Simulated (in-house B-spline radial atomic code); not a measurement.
**Ra⁵⁺: ionisation energy by several methods**

Aim: the ionisation energy of Ra⁵⁺ by several methods, each as the difference of two self-consistent energies (Ra⁵⁺ and the next ion, [Xe] 4f14 5d10 6s2 6p2).

Method: non-relativistic, several functionals, spin-polarised; spherical all-electron atom at the radial basis limit. Code: in-house B-spline radial atomic code version 1.

**1. The atom as given**

- element: radium (Z = 88)
- charge: +5
- electrons: 83
- configuration: [Xe] 4f14 5d10 6s2 6p3
- nucleus: point

Outer shells as boxes (Hund's rule):

[Xe] 4f14 5d10 6s2 6p3
```
[Xe] core
4f [↑↓][↑↓][↑↓][↑↓][↑↓][↑↓][↑↓]
5d [↑↓][↑↓][↑↓][↑↓][↑↓]
6s [↑↓]
6p [↑ ][↑ ][↑ ]
```

Where spins are not typed, each open shell is filled with up spins first.

**2. PW91**

Settings, as recorded:

```ini
Z = 88
electrons = 83.0
configuration = [Xe] 4f14 5d10 6s2 6p3
hamiltonian = nr
method = pw91,pw91
spin_polarised = True
```

Results of the run (chosen fields of its result record, rounded):

```text
{
  "status": "converged",
  "scf [iteration, energy, orbital gradient]": [
    [1, -23082.394652, 1.14],
    [2, -23088.5282772, 0.508],
    [3, -23094.6824967, 0.0767],
    [4, -23094.8057494, 0.0266],
    [5, -23094.8143693, 0.00862],
    [6, -23094.8157459, 0.00126],
    [7, -23094.8157737, 0.000612],
    [8, -23094.8157801, 2.05e-05],
    [9, -23094.8157801, 1.22e-06],
    [10, -23094.8157801, 6.83e-08]
  ],
  "energy [hartree]": {"total": -23094.8157801, "kinetic": 23089.9292169, "nuclear": -54672.4788518, "coulomb": 8893.38564191, "xc": -405.65178707},
  "orbitals [hartree, bohr; first row names the columns]": [
    ["name", "occ", "eps", "<r>", "<r^2>", "<1/r>", "r_max", "density_at_nucleus", "spin_orbit_zeta"],
    ["1s up", 1.0, -3366.9074, 0.017189, 0.00039472, 87.445, 0.011412, 214280.0, "-"],
    ["1s down", 1.0, -3366.9035, 0.017189, 0.00039472, 87.445, 0.011412, 214280.0, "-"],
    ["2s up", 1.0, -579.25256, 0.072073, 0.0060841, 20.69, 0.061827, 23956.0, "-"],
    ["2s down", 1.0, -579.25086, 0.072073, 0.0060841, 20.69, 0.061827, 23956.0, "-"],
    ["2p up", 3.0, -559.53331, 0.060808, 0.0044726, 20.735, 0.047874, "-", 55.958],
    ["2p down", 3.0, -559.53021, 0.060808, 0.0044727, 20.735, 0.047874, "-", 55.957],
    ["3s up", 1.0, -144.53039, 0.18015, 0.036949, 8.1086, 0.16764, 5488.3, "-"],
    ["3s down", 1.0, -144.52812, 0.18015, 0.036949, 8.1086, 0.16764, 5488.2, "-"],
    ["3p up", 3.0, -134.98504, 0.17104, 0.033791, 8.0708, 0.15721, "-", 12.488],
    ["3p down", 3.0, -134.98221, 0.17104, 0.033791, 8.0708, 0.15722, "-", 12.488],
    ["3d up", 5.0, -117.14796, 0.14852, 0.025692, 8.016, 0.12282, "-", 2.0615],
    ["3d down", 5.0, -117.14526, 0.14852, 0.025692, 8.016, 0.12282, "-", 2.0615],
    ["4s up", 1.0, -36.393116, 0.38803, 0.16933, 3.6325, 0.36805, 1435.6, "-"],
    ["4s down", 1.0, -36.388796, 0.38801, 0.16931, 3.6326, 0.36806, 1435.6, "-"],
    ["4p up", 3.0, -32.070635, 0.38853, 0.17097, 3.553, 0.36528, "-", 3.1314],
    ["4p down", 3.0, -32.065987, 0.38851, 0.17095, 3.5531, 0.36529, "-", 3.1316],
    ["4d up", 5.0, -24.037352, 0.38731, 0.17239, 3.3935, 0.35381, "-", 0.46568],
    ["4d down", 5.0, -24.032491, 0.38728, 0.17236, 3.3937, 0.35382, "-", 0.46575],
    ["5s up", 1.0, -8.9465019, 0.81958, 0.74977, 1.6424, 0.77185, 343.96, "-"],
    ["5s down", 1.0, -8.9344919, 0.8192, 0.74878, 1.6426, 0.77208, 343.93, "-"],
    ["5p up", 3.0, -7.3482994, 0.86107, 0.83131, 1.5494, 0.80045, "-", 0.69231],
    ["5p down", 3.0, -7.3353635, 0.86006, 0.82888, 1.5505, 0.8007, "-", 0.69298],
    ["4f up", 7.0, -12.992362, 0.38046, 0.16999, 3.1321, 0.30428, "-", 0.09088],
    ["4f down", 7.0, -12.987367, 0.38039, 0.16993, 3.1325, 0.30427, "-", 0.090905],
    ["5d up", 5.0, -4.6083027, 0.98002, 1.09, 1.3377, 0.87661, "-", 0.081692],
    ["5d down", 5.0, -4.5887129, 0.97524, 1.0779, 1.3431, 0.87631, "-", 0.082331],
    ["6s up", 1.0, -2.7199766, 1.772, 3.4781, 0.72564, 1.664, 70.764, "-"],
    ["6s down", 1.0, -2.6182252, 1.7665, 3.4654, 0.73128, 1.649, 72.657, "-"],
    ["6p up", 3.0, -2.250875, 1.938, 4.1681, 0.66019, 1.8084, "-", 0.13127]
  ],
  "sum_r [bohr^k]": {"-1": 621.2782, "1": 41.65228, "2": 42.80729},
  "density_at_nucleus [bohr^-3]": 491154.4,
  "spin_density_at_nucleus [bohr^-3]": -2.043785,
  "mass_velocity [hartree]": -5142.876,
  "darwin [hartree]": 3615.357,
  "radius_at_0.001 [bohr]": 3.477,
  "radius_enclosing [bohr]": {"0.5": 0.3358, "0.9": 1.14, "0.99": 2.421},
  "slater [hartree]": {
    "F0(6s up,6s up)": 0.50687,
    "F0(6s up,6s down)": 0.50764,
    "F0(6s up,6p up)": 0.48323,
    "G1(6s up,6p up)": 0.33499,
    "F0(6s down,6s down)": 0.50842,
    "F0(6s down,6p up)": 0.4838,
    "F0(6p up,6p up)": 0.46357,
    "F2(6p up,6p up)": 0.25778
  },
  "ionisation_energy [hartree]": 2.45513202
}
```

Run time: 0.47 s. Hardware: 1 thread, shared host.

The run also solves the next ion with the same method; the record keeps the difference, ionisation_energy. radius_at_0.001 is where the density falls to 0.001 electrons per bohr³.

Radial density 4πr²n(r) and radial functions P(r) = rR(r):

| r (bohr) | 4πr²n | 6s down | 6p up |
| --- | --- | --- | --- |
| 0.00163 | 12.31 | 0.0425 | 0.0018 |
| 0.00253 | 25.31 | 0.0607 | 0.0041 |
| 0.00393 | 47.79 | 0.0824 | 0.0093 |
| 0.00609 | 78.77 | 0.1024 | 0.0203 |
| 0.00944 | 106.9 | 0.1080 | 0.0420 |
| 0.0146 | 113.0 | 0.0777 | 0.0789 |
| 0.0227 | 105.4 | -0.0104 | 0.1286 |
| 0.0352 | 132.5 | -0.1324 | 0.1580 |
| 0.0546 | 162.1 | -0.1660 | 0.0934 |
| 0.0846 | 137.5 | 0.0291 | -0.1007 |
| 0.131 | 155.7 | 0.2480 | -0.2182 |
| 0.203 | 107.2 | -0.0186 | 0.0548 |
| 0.315 | 112.3 | -0.3473 | 0.3111 |
| 0.489 | 57.59 | 0.2015 | -0.1562 |
| 0.757 | 32.24 | 0.4430 | -0.4446 |
| 1.17 | 14.59 | -0.4999 | 0.3176 |
| 1.82 | 4.873 | -0.8892 | 0.8756 |
| 2.82 | 0.8166 | -0.3376 | 0.4404 |
| 4.38 | 0.01079 | -0.0290 | 0.0552 |
| 6.78 | 3.806e-06 | -0.0002 | 0.0011 |

On the record's full grid the radial density has clear maxima near r = 0.012, 0.055, 0.13, 0.32 bohr.

X-ray form factor of the spherical density:

| sinθ/λ (1/Å) | f (electrons) |
| --- | --- |
| 0 | 83.000 |
| 0.1 | 80.048 |
| 0.2 | 73.110 |
| 0.3 | 65.413 |
| 0.4 | 58.492 |
| 0.6 | 47.250 |
| 0.8 | 38.939 |
| 1 | 32.751 |
| 1.4 | 23.491 |
| 1.8 | 17.549 |
| 2.5 | 12.840 |
| 4 | 7.117 |
| 6 | 4.173 |

**3. PBEsol**

Changes to the settings of step 2:

```diff
@@ -4,3 +4,3 @@
 hamiltonian = nr
-method = pw91,pw91
+method = pbesol
 spin_polarised = True
```

Main fields:

```text
{
  "status": "converged",
  "scf [iteration, energy, orbital gradient]": [
    [1, -23075.584472, 1.07],
    [2, -23081.6691194, 0.509],
    [3, -23087.8178657, 0.0763],
    [4, -23087.9409824, 0.0265],
    [5, -23087.9498267, 0.00865],
    [6, -23087.9512046, 0.00125],
    [7, -23087.9512301, 0.000599],
    [8, -23087.9512364, 1.67e-05],
    [9, -23087.9512364, 1.33e-06],
    [10, -23087.9512364, 6.67e-08]
  ],
  "energy [hartree]": {"total": -23087.9512364, "kinetic": 23082.7277827, "nuclear": -54664.3335286, "coulomb": 8892.38513892, "xc": -398.73062951},
  "orbitals [hartree, bohr; first row names the columns]": [
    ["name", "occ", "eps", "<r>"],
    ["1s up", 1.0, -3365.7591, 0.017193],
    ["1s down", 1.0, -3365.7551, 0.017193],
    ["2s up", 1.0, -579.07754, 0.072086],
    ["2s down", 1.0, -579.07568, 0.072086],
    ["2p up", 3.0, -559.3869, 0.060817],
    ["2p down", 3.0, -559.3837, 0.060817],
    ["3s up", 1.0, -144.48687, 0.18019],
    ["3s down", 1.0, -144.48445, 0.18019],
    ["3p up", 3.0, -134.95017, 0.17108],
    ["3p down", 3.0, -134.94725, 0.17108],
    ["3d up", 5.0, -117.12285, 0.14854],
    ["3d down", 5.0, -117.12009, 0.14854],
    ["4s up", 1.0, -36.369379, 0.38818],
    ["4s down", 1.0, -36.365, 0.38816],
    ["4p up", 3.0, -32.05218, 0.38866],
    ["4p down", 3.0, -32.047491, 0.38864],
    ["4d up", 5.0, -24.026842, 0.38741],
    ["4d down", 5.0, -24.021947, 0.38737],
    ["5s up", 1.0, -8.9401143, 0.81967],
    ["5s down", 1.0, -8.9285, 0.81927],
    ["5p up", 3.0, -7.343159, 0.86118],
    ["5p down", 3.0, -7.3305863, 0.86015],
    ["4f up", 7.0, -12.98947, 0.3805],
    ["4f down", 7.0, -12.984442, 0.38044],
    ["5d up", 5.0, -4.6051953, 0.98028],
    ["5d down", 5.0, -4.5858091, 0.97539],
    ["6s up", 1.0, -2.7198441, 1.7715],
    ["6s down", 1.0, -2.615775, 1.7639],
    ["6p up", 3.0, -2.2504701, 1.936]
  ],
  "sum_r [bohr^k]": {"-1": 621.1856, "1": 41.64919, "2": 42.77365},
  "ionisation_energy [hartree]": 2.45497398
}
```

It took 0.39 s on 1 thread, shared host.

**4. LDA (VWN5)**

Changes to the settings of step 3:

```diff
@@ -4,3 +4,3 @@
 hamiltonian = nr
-method = pbesol
+method = lda,vwn
 spin_polarised = True
```

Main fields:

```text
{
  "status": "converged",
  "scf [iteration, energy, orbital gradient]": [
    [1, -23071.0117283, 0.939],
    [2, -23076.97402, 0.517],
    [3, -23083.2350638, 0.0767],
    [4, -23083.3566748, 0.0234],
    [5, -23083.365334, 0.00857],
    [6, -23083.3667332, 0.00121],
    [7, -23083.3667544, 0.000575],
    [8, -23083.3667607, 1.25e-05],
    [9, -23083.3667607, 7.73e-07]
  ],
  "energy [hartree]": {"total": -23083.3667607, "kinetic": 23076.6816699, "nuclear": -54658.0422756, "coulomb": 8892.10524852, "xc": -394.111403408},
  "orbitals [hartree, bohr; first row names the columns]": [
    ["name", "occ", "eps", "<r>"],
    ["1s up", 1.0, -3364.5833, 0.017197],
    ["1s down", 1.0, -3364.579, 0.017197],
    ["2s up", 1.0, -578.93562, 0.072103],
    ["2s down", 1.0, -578.93342, 0.072103],
    ["2p up", 3.0, -559.34979, 0.060822],
    ["2p down", 3.0, -559.3465, 0.060822],
    ["3s up", 1.0, -144.46127, 0.18025],
    ["3s down", 1.0, -144.45857, 0.18025],
    ["3p up", 3.0, -134.95278, 0.17111],
    ["3p down", 3.0, -134.94971, 0.17111],
    ["3d up", 5.0, -117.13643, 0.14856],
    ["3d down", 5.0, -117.13355, 0.14856],
    ["4s up", 1.0, -36.348612, 0.38844],
    ["4s down", 1.0, -36.34394, 0.38842],
    ["4p up", 3.0, -32.044287, 0.38886],
    ["4p down", 3.0, -32.039378, 0.38884],
    ["4d up", 5.0, -24.031131, 0.38753],
    ["4d down", 5.0, -24.026078, 0.3875],
    ["5s up", 1.0, -8.9424447, 0.81958],
    ["5s down", 1.0, -8.9299438, 0.81903],
    ["5p up", 3.0, -7.3479363, 0.86109],
    ["5p down", 3.0, -7.3340645, 0.85998],
    ["4f up", 7.0, -13.003982, 0.38054],
    ["4f down", 7.0, -12.998859, 0.38048],
    ["5d up", 5.0, -4.6121984, 0.98023],
    ["5d down", 5.0, -4.5915327, 0.97597],
    ["6s up", 1.0, -2.7235779, 1.769],
    ["6s down", 1.0, -2.6376419, 1.765],
    ["6p up", 3.0, -2.2528185, 1.9353]
  ],
  "sum_r [bohr^k]": {"-1": 621.1141, "1": 41.65112, "2": 42.78202},
  "ionisation_energy [hartree]": 2.45878766
}
```

It took 0.51 s on 1 thread, shared host.

**5. BP86**

Changes to the settings of step 4:

```diff
@@ -4,3 +4,3 @@
 hamiltonian = nr
-method = lda,vwn
+method = b88,p86
 spin_polarised = True
```

Main fields:

```text
{
  "status": "converged",
  "scf [iteration, energy, orbital gradient]": [
    [1, -23082.7461213, 1.15],
    [2, -23088.8777065, 0.507],
    [3, -23095.0233304, 0.0766],
    [4, -23095.1482759, 0.0261],
    [5, -23095.1572827, 0.00868],
    [6, -23095.1586677, 0.00128],
    [7, -23095.1586958, 0.000602],
    [8, -23095.1587021, 1.43e-05],
    [9, -23095.1587021, 1.33e-06],
    [10, -23095.1587021, 6.85e-08]
  ],
  "energy [hartree]": {"total": -23095.1587021, "kinetic": 23090.2517414, "nuclear": -54672.7629567, "coulomb": 8893.34753101, "xc": -405.99501778},
  "orbitals [hartree, bohr; first row names the columns]": [
    ["name", "occ", "eps", "<r>"],
    ["1s up", 1.0, -3367.0163, 0.017189],
    ["1s down", 1.0, -3367.0124, 0.017189],
    ["2s up", 1.0, -579.25711, 0.072071],
    ["2s down", 1.0, -579.25542, 0.072071],
    ["2p up", 3.0, -559.53251, 0.060807],
    ["2p down", 3.0, -559.52942, 0.060807],
    ["3s up", 1.0, -144.53503, 0.18014],
    ["3s down", 1.0, -144.53279, 0.18014],
    ["3p up", 3.0, -134.98712, 0.17104],
    ["3p down", 3.0, -134.98431, 0.17104],
    ["3d up", 5.0, -117.14462, 0.14852],
    ["3d down", 5.0, -117.14194, 0.14852],
    ["4s up", 1.0, -36.398008, 0.38801],
    ["4s down", 1.0, -36.393717, 0.38799],
    ["4p up", 3.0, -32.074132, 0.38852],
    ["4p down", 3.0, -32.069511, 0.38849],
    ["4d up", 5.0, -24.038613, 0.38732],
    ["4d down", 5.0, -24.033781, 0.38728],
    ["5s up", 1.0, -8.9474268, 0.81954],
    ["5s down", 1.0, -8.9358237, 0.8192],
    ["5p up", 3.0, -7.3487939, 0.86105],
    ["5p down", 3.0, -7.3363981, 0.86012],
    ["4f up", 7.0, -12.993305, 0.38046],
    ["4f down", 7.0, -12.988345, 0.3804],
    ["5d up", 5.0, -4.6083201, 0.98006],
    ["5d down", 5.0, -4.5897098, 0.97551],
    ["6s up", 1.0, -2.720578, 1.7717],
    ["6s down", 1.0, -2.6233969, 1.7657],
    ["6p up", 3.0, -2.2512174, 1.9358]
  ],
  "sum_r [bohr^k]": {"-1": 621.2814, "1": 41.64603, "2": 42.76615},
  "ionisation_energy [hartree]": 2.45605541
}
```

Run time: 0.38 s. Hardware: 1 thread, shared host.

**6. revTPSS**

Changes to the settings of step 5:

```diff
@@ -4,3 +4,3 @@
 hamiltonian = nr
-method = b88,p86
+method = revtpss,revtpss
 spin_polarised = True
```

Main fields:

```text
{
  "status": "converged",
  "scf [iteration, energy, orbital gradient]": [
    [1, -23090.7268794, 0.127],
    [2, -23090.7305248, 0.00237],
    [3, -23090.730571, 0.000942],
    [4, -23090.7305719, 0.000427],
    [5, -23090.7305721, 4.34e-05],
    [6, -23090.7305721, 3.46e-06],
    [7, -23090.7305721, 1.99e-06],
    [8, -23090.7305721, 1.32e-07]
  ],
  "energy [hartree]": {"total": -23090.7305721, "kinetic": 23085.9116431, "nuclear": -54666.9106747, "coulomb": 8891.78762616, "xc": -401.519166603},
  "orbitals [hartree, bohr; first row names the columns]": [
    ["name", "occ", "eps", "<r>"],
    ["1s up", 1.0, -3368.535, 0.017185],
    ["1s down", 1.0, -3368.5317, 0.017185],
    ["2s up", 1.0, -579.42328, 0.072063],
    ["2s down", 1.0, -579.42178, 0.072063],
    ["2p up", 3.0, -559.42581, 0.060824],
    ["2p down", 3.0, -559.42267, 0.060825],
    ["3s up", 1.0, -144.60423, 0.18011],
    ["3s down", 1.0, -144.60207, 0.1801],
    ["3p up", 3.0, -134.98171, 0.17107],
    ["3p down", 3.0, -134.97885, 0.17107],
    ["3d up", 5.0, -117.14084, 0.14855],
    ["3d down", 5.0, -117.13804, 0.14855],
    ["4s up", 1.0, -36.461612, 0.38785],
    ["4s down", 1.0, -36.458516, 0.38783],
    ["4p up", 3.0, -32.10624, 0.38849],
    ["4p down", 3.0, -32.102522, 0.38847],
    ["4d up", 5.0, -24.053129, 0.38732],
    ["4d down", 5.0, -24.04869, 0.38728],
    ["5s up", 1.0, -8.9764731, 0.82004],
    ["5s down", 1.0, -8.9680464, 0.82024],
    ["5p up", 3.0, -7.3679651, 0.86138],
    ["5p down", 3.0, -7.358919, 0.86087],
    ["4f up", 7.0, -12.989, 0.3805],
    ["4f down", 7.0, -12.983793, 0.38042],
    ["5d up", 5.0, -4.6143766, 0.97967],
    ["5d down", 5.0, -4.5971635, 0.97448],
    ["6s up", 1.0, -2.7279022, 1.7784],
    ["6s down", 1.0, -2.6008114, 1.7737],
    ["6p up", 3.0, -2.2559422, 1.9379]
  ],
  "sum_r [bohr^k]": {"-1": 621.2149, "1": 41.66526, "2": 42.83659},
  "ionisation_energy [hartree]": 2.4574276
}
```

It took 0.68 s on 1 thread, shared host.

Meta-GGA runs start from a PBE run whose iterations are not counted.

**7. AM05**

Settings, as recorded:

```ini
Z = 88
electrons = 83.0
configuration = [Xe] 4f14 5d10 6s2 6p3
hamiltonian = nr
method = am05
spin_polarised = True
```

Main fields:

```text
{
  "status": "converged",
  "scf [iteration, energy, orbital gradient]": [
    [1, -23071.203565, 0.982],
    [2, -23077.2541688, 0.513],
    [3, -23083.4402156, 0.0764],
    [4, -23083.5627582, 0.0262],
    [5, -23083.5716674, 0.00867],
    [6, -23083.5730514, 0.00123],
    [7, -23083.5730745, 0.000589],
    [8, -23083.5730809, 1.86e-05],
    [9, -23083.5730809, 1.35e-06],
    [10, -23083.5730809, 7.46e-08]
  ],
  "energy [hartree]": {"total": -23083.5730808, "kinetic": 23077.2888581, "nuclear": -54658.8428709, "coulomb": 8892.30754567, "xc": -394.326613698},
  "orbitals [hartree, bohr; first row names the columns]": [
    ["name", "occ", "eps", "<r>"],
    ["1s up", 1.0, -3364.7116, 0.017196],
    ["1s down", 1.0, -3364.7075, 0.017196],
    ["2s up", 1.0, -578.95096, 0.072099],
    ["2s down", 1.0, -578.94888, 0.072099],
    ["2p up", 3.0, -559.31002, 0.060824],
    ["2p down", 3.0, -559.30669, 0.060825],
    ["3s up", 1.0, -144.45952, 0.18024],
    ["3s down", 1.0, -144.4569, 0.18024],
    ["3p up", 3.0, -134.93741, 0.17111],
    ["3p down", 3.0, -134.93436, 0.17111],
    ["3d up", 5.0, -117.12405, 0.14856],
    ["3d down", 5.0, -117.12121, 0.14856],
    ["4s up", 1.0, -36.347733, 0.38836],
    ["4s down", 1.0, -36.343292, 0.38834],
    ["4p up", 3.0, -32.038461, 0.3888],
    ["4p down", 3.0, -32.033736, 0.38877],
    ["4d up", 5.0, -24.023691, 0.38748],
    ["4d down", 5.0, -24.018765, 0.38744],
    ["5s up", 1.0, -8.9371804, 0.81965],
    ["5s down", 1.0, -8.9263375, 0.81926],
    ["5p up", 3.0, -7.3418642, 0.86113],
    ["5p down", 3.0, -7.3300664, 0.86008],
    ["4f up", 7.0, -12.994486, 0.3805],
    ["4f down", 7.0, -12.989423, 0.38044],
    ["5d up", 5.0, -4.605705, 0.98016],
    ["5d down", 5.0, -4.5869472, 0.97513],
    ["6s up", 1.0, -2.7193735, 1.7704],
    ["6s down", 1.0, -2.6137426, 1.7644],
    ["6p up", 3.0, -2.2495766, 1.9343]
  ],
  "sum_r [bohr^k]": {"-1": 621.1232, "1": 41.64344, "2": 42.74915},
  "ionisation_energy [hartree]": 2.45432956
}
```

Run time: 0.39 s. Hardware: 1 thread, shared host.

**8. The ladder**

| method | rung | total energy (hartree) | ΔSCF (eV) | −ε highest (eV) | ΔSCF less tabulated (eV) |
| --- | --- | --- | --- | --- | --- |
| LDA (VWN5) | LDA | -23083.3668 | 66.907 | 61.302 (6p up) | +2.907 |
| PW91 | GGA | -23094.8158 | 66.808 | 61.249 (6p up) | +2.808 |
| PBEsol | GGA | -23087.9512 | 66.803 | 61.238 (6p up) | +2.803 |
| BP86 | GGA | -23095.1587 | 66.833 | 61.259 (6p up) | +2.833 |
| AM05 | GGA | -23083.5731 | 66.786 | 61.214 (6p up) | +2.786 |
| revTPSS | meta-GGA | -23090.7306 | 66.870 | 61.387 (6p up) | +2.870 |

Against the tabulated ionisation energy, 64 ± 2 eV (tabulated theoretical; NIST Atomic Spectra Database), the best here is AM05 (+2.786 eV) and the worst LDA (VWN5) (+2.907 eV, or 4.5 %). Mean absolute error by rung (exchange-only levels left out): LDA 2.91 eV, GGA 2.81 eV, meta-GGA 2.87 eV. All methods miss on the same side by much the same amount, which points to something that they share. These runs lack relativity altogether, which can outweigh the gaps between the methods, so the nearest may be so by luck. These runs leave out relativity, which matters at this nuclear charge. Open shells are averaged (over orientations, and over spins where the run is restricted), while tables refer to the lowest levels. For the semilocal functionals minus the highest level recovers only 92 % of their own ΔSCF value, a mark of self-interaction.

Cost against accuracy (CPU time on one thread of a shared host; * marks runs that also wrote radial tables):

| method | CPU time | miss (eV) |
| --- | --- | --- |
| BP86 | 0.38 s | +2.833 |
| PBEsol | 0.39 s | +2.803 |
| AM05 | 0.39 s | +2.786 |
| PW91* | 0.47 s | +2.808 |
| LDA (VWN5) | 0.51 s | +2.907 |
| revTPSS | 0.68 s | +2.870 |
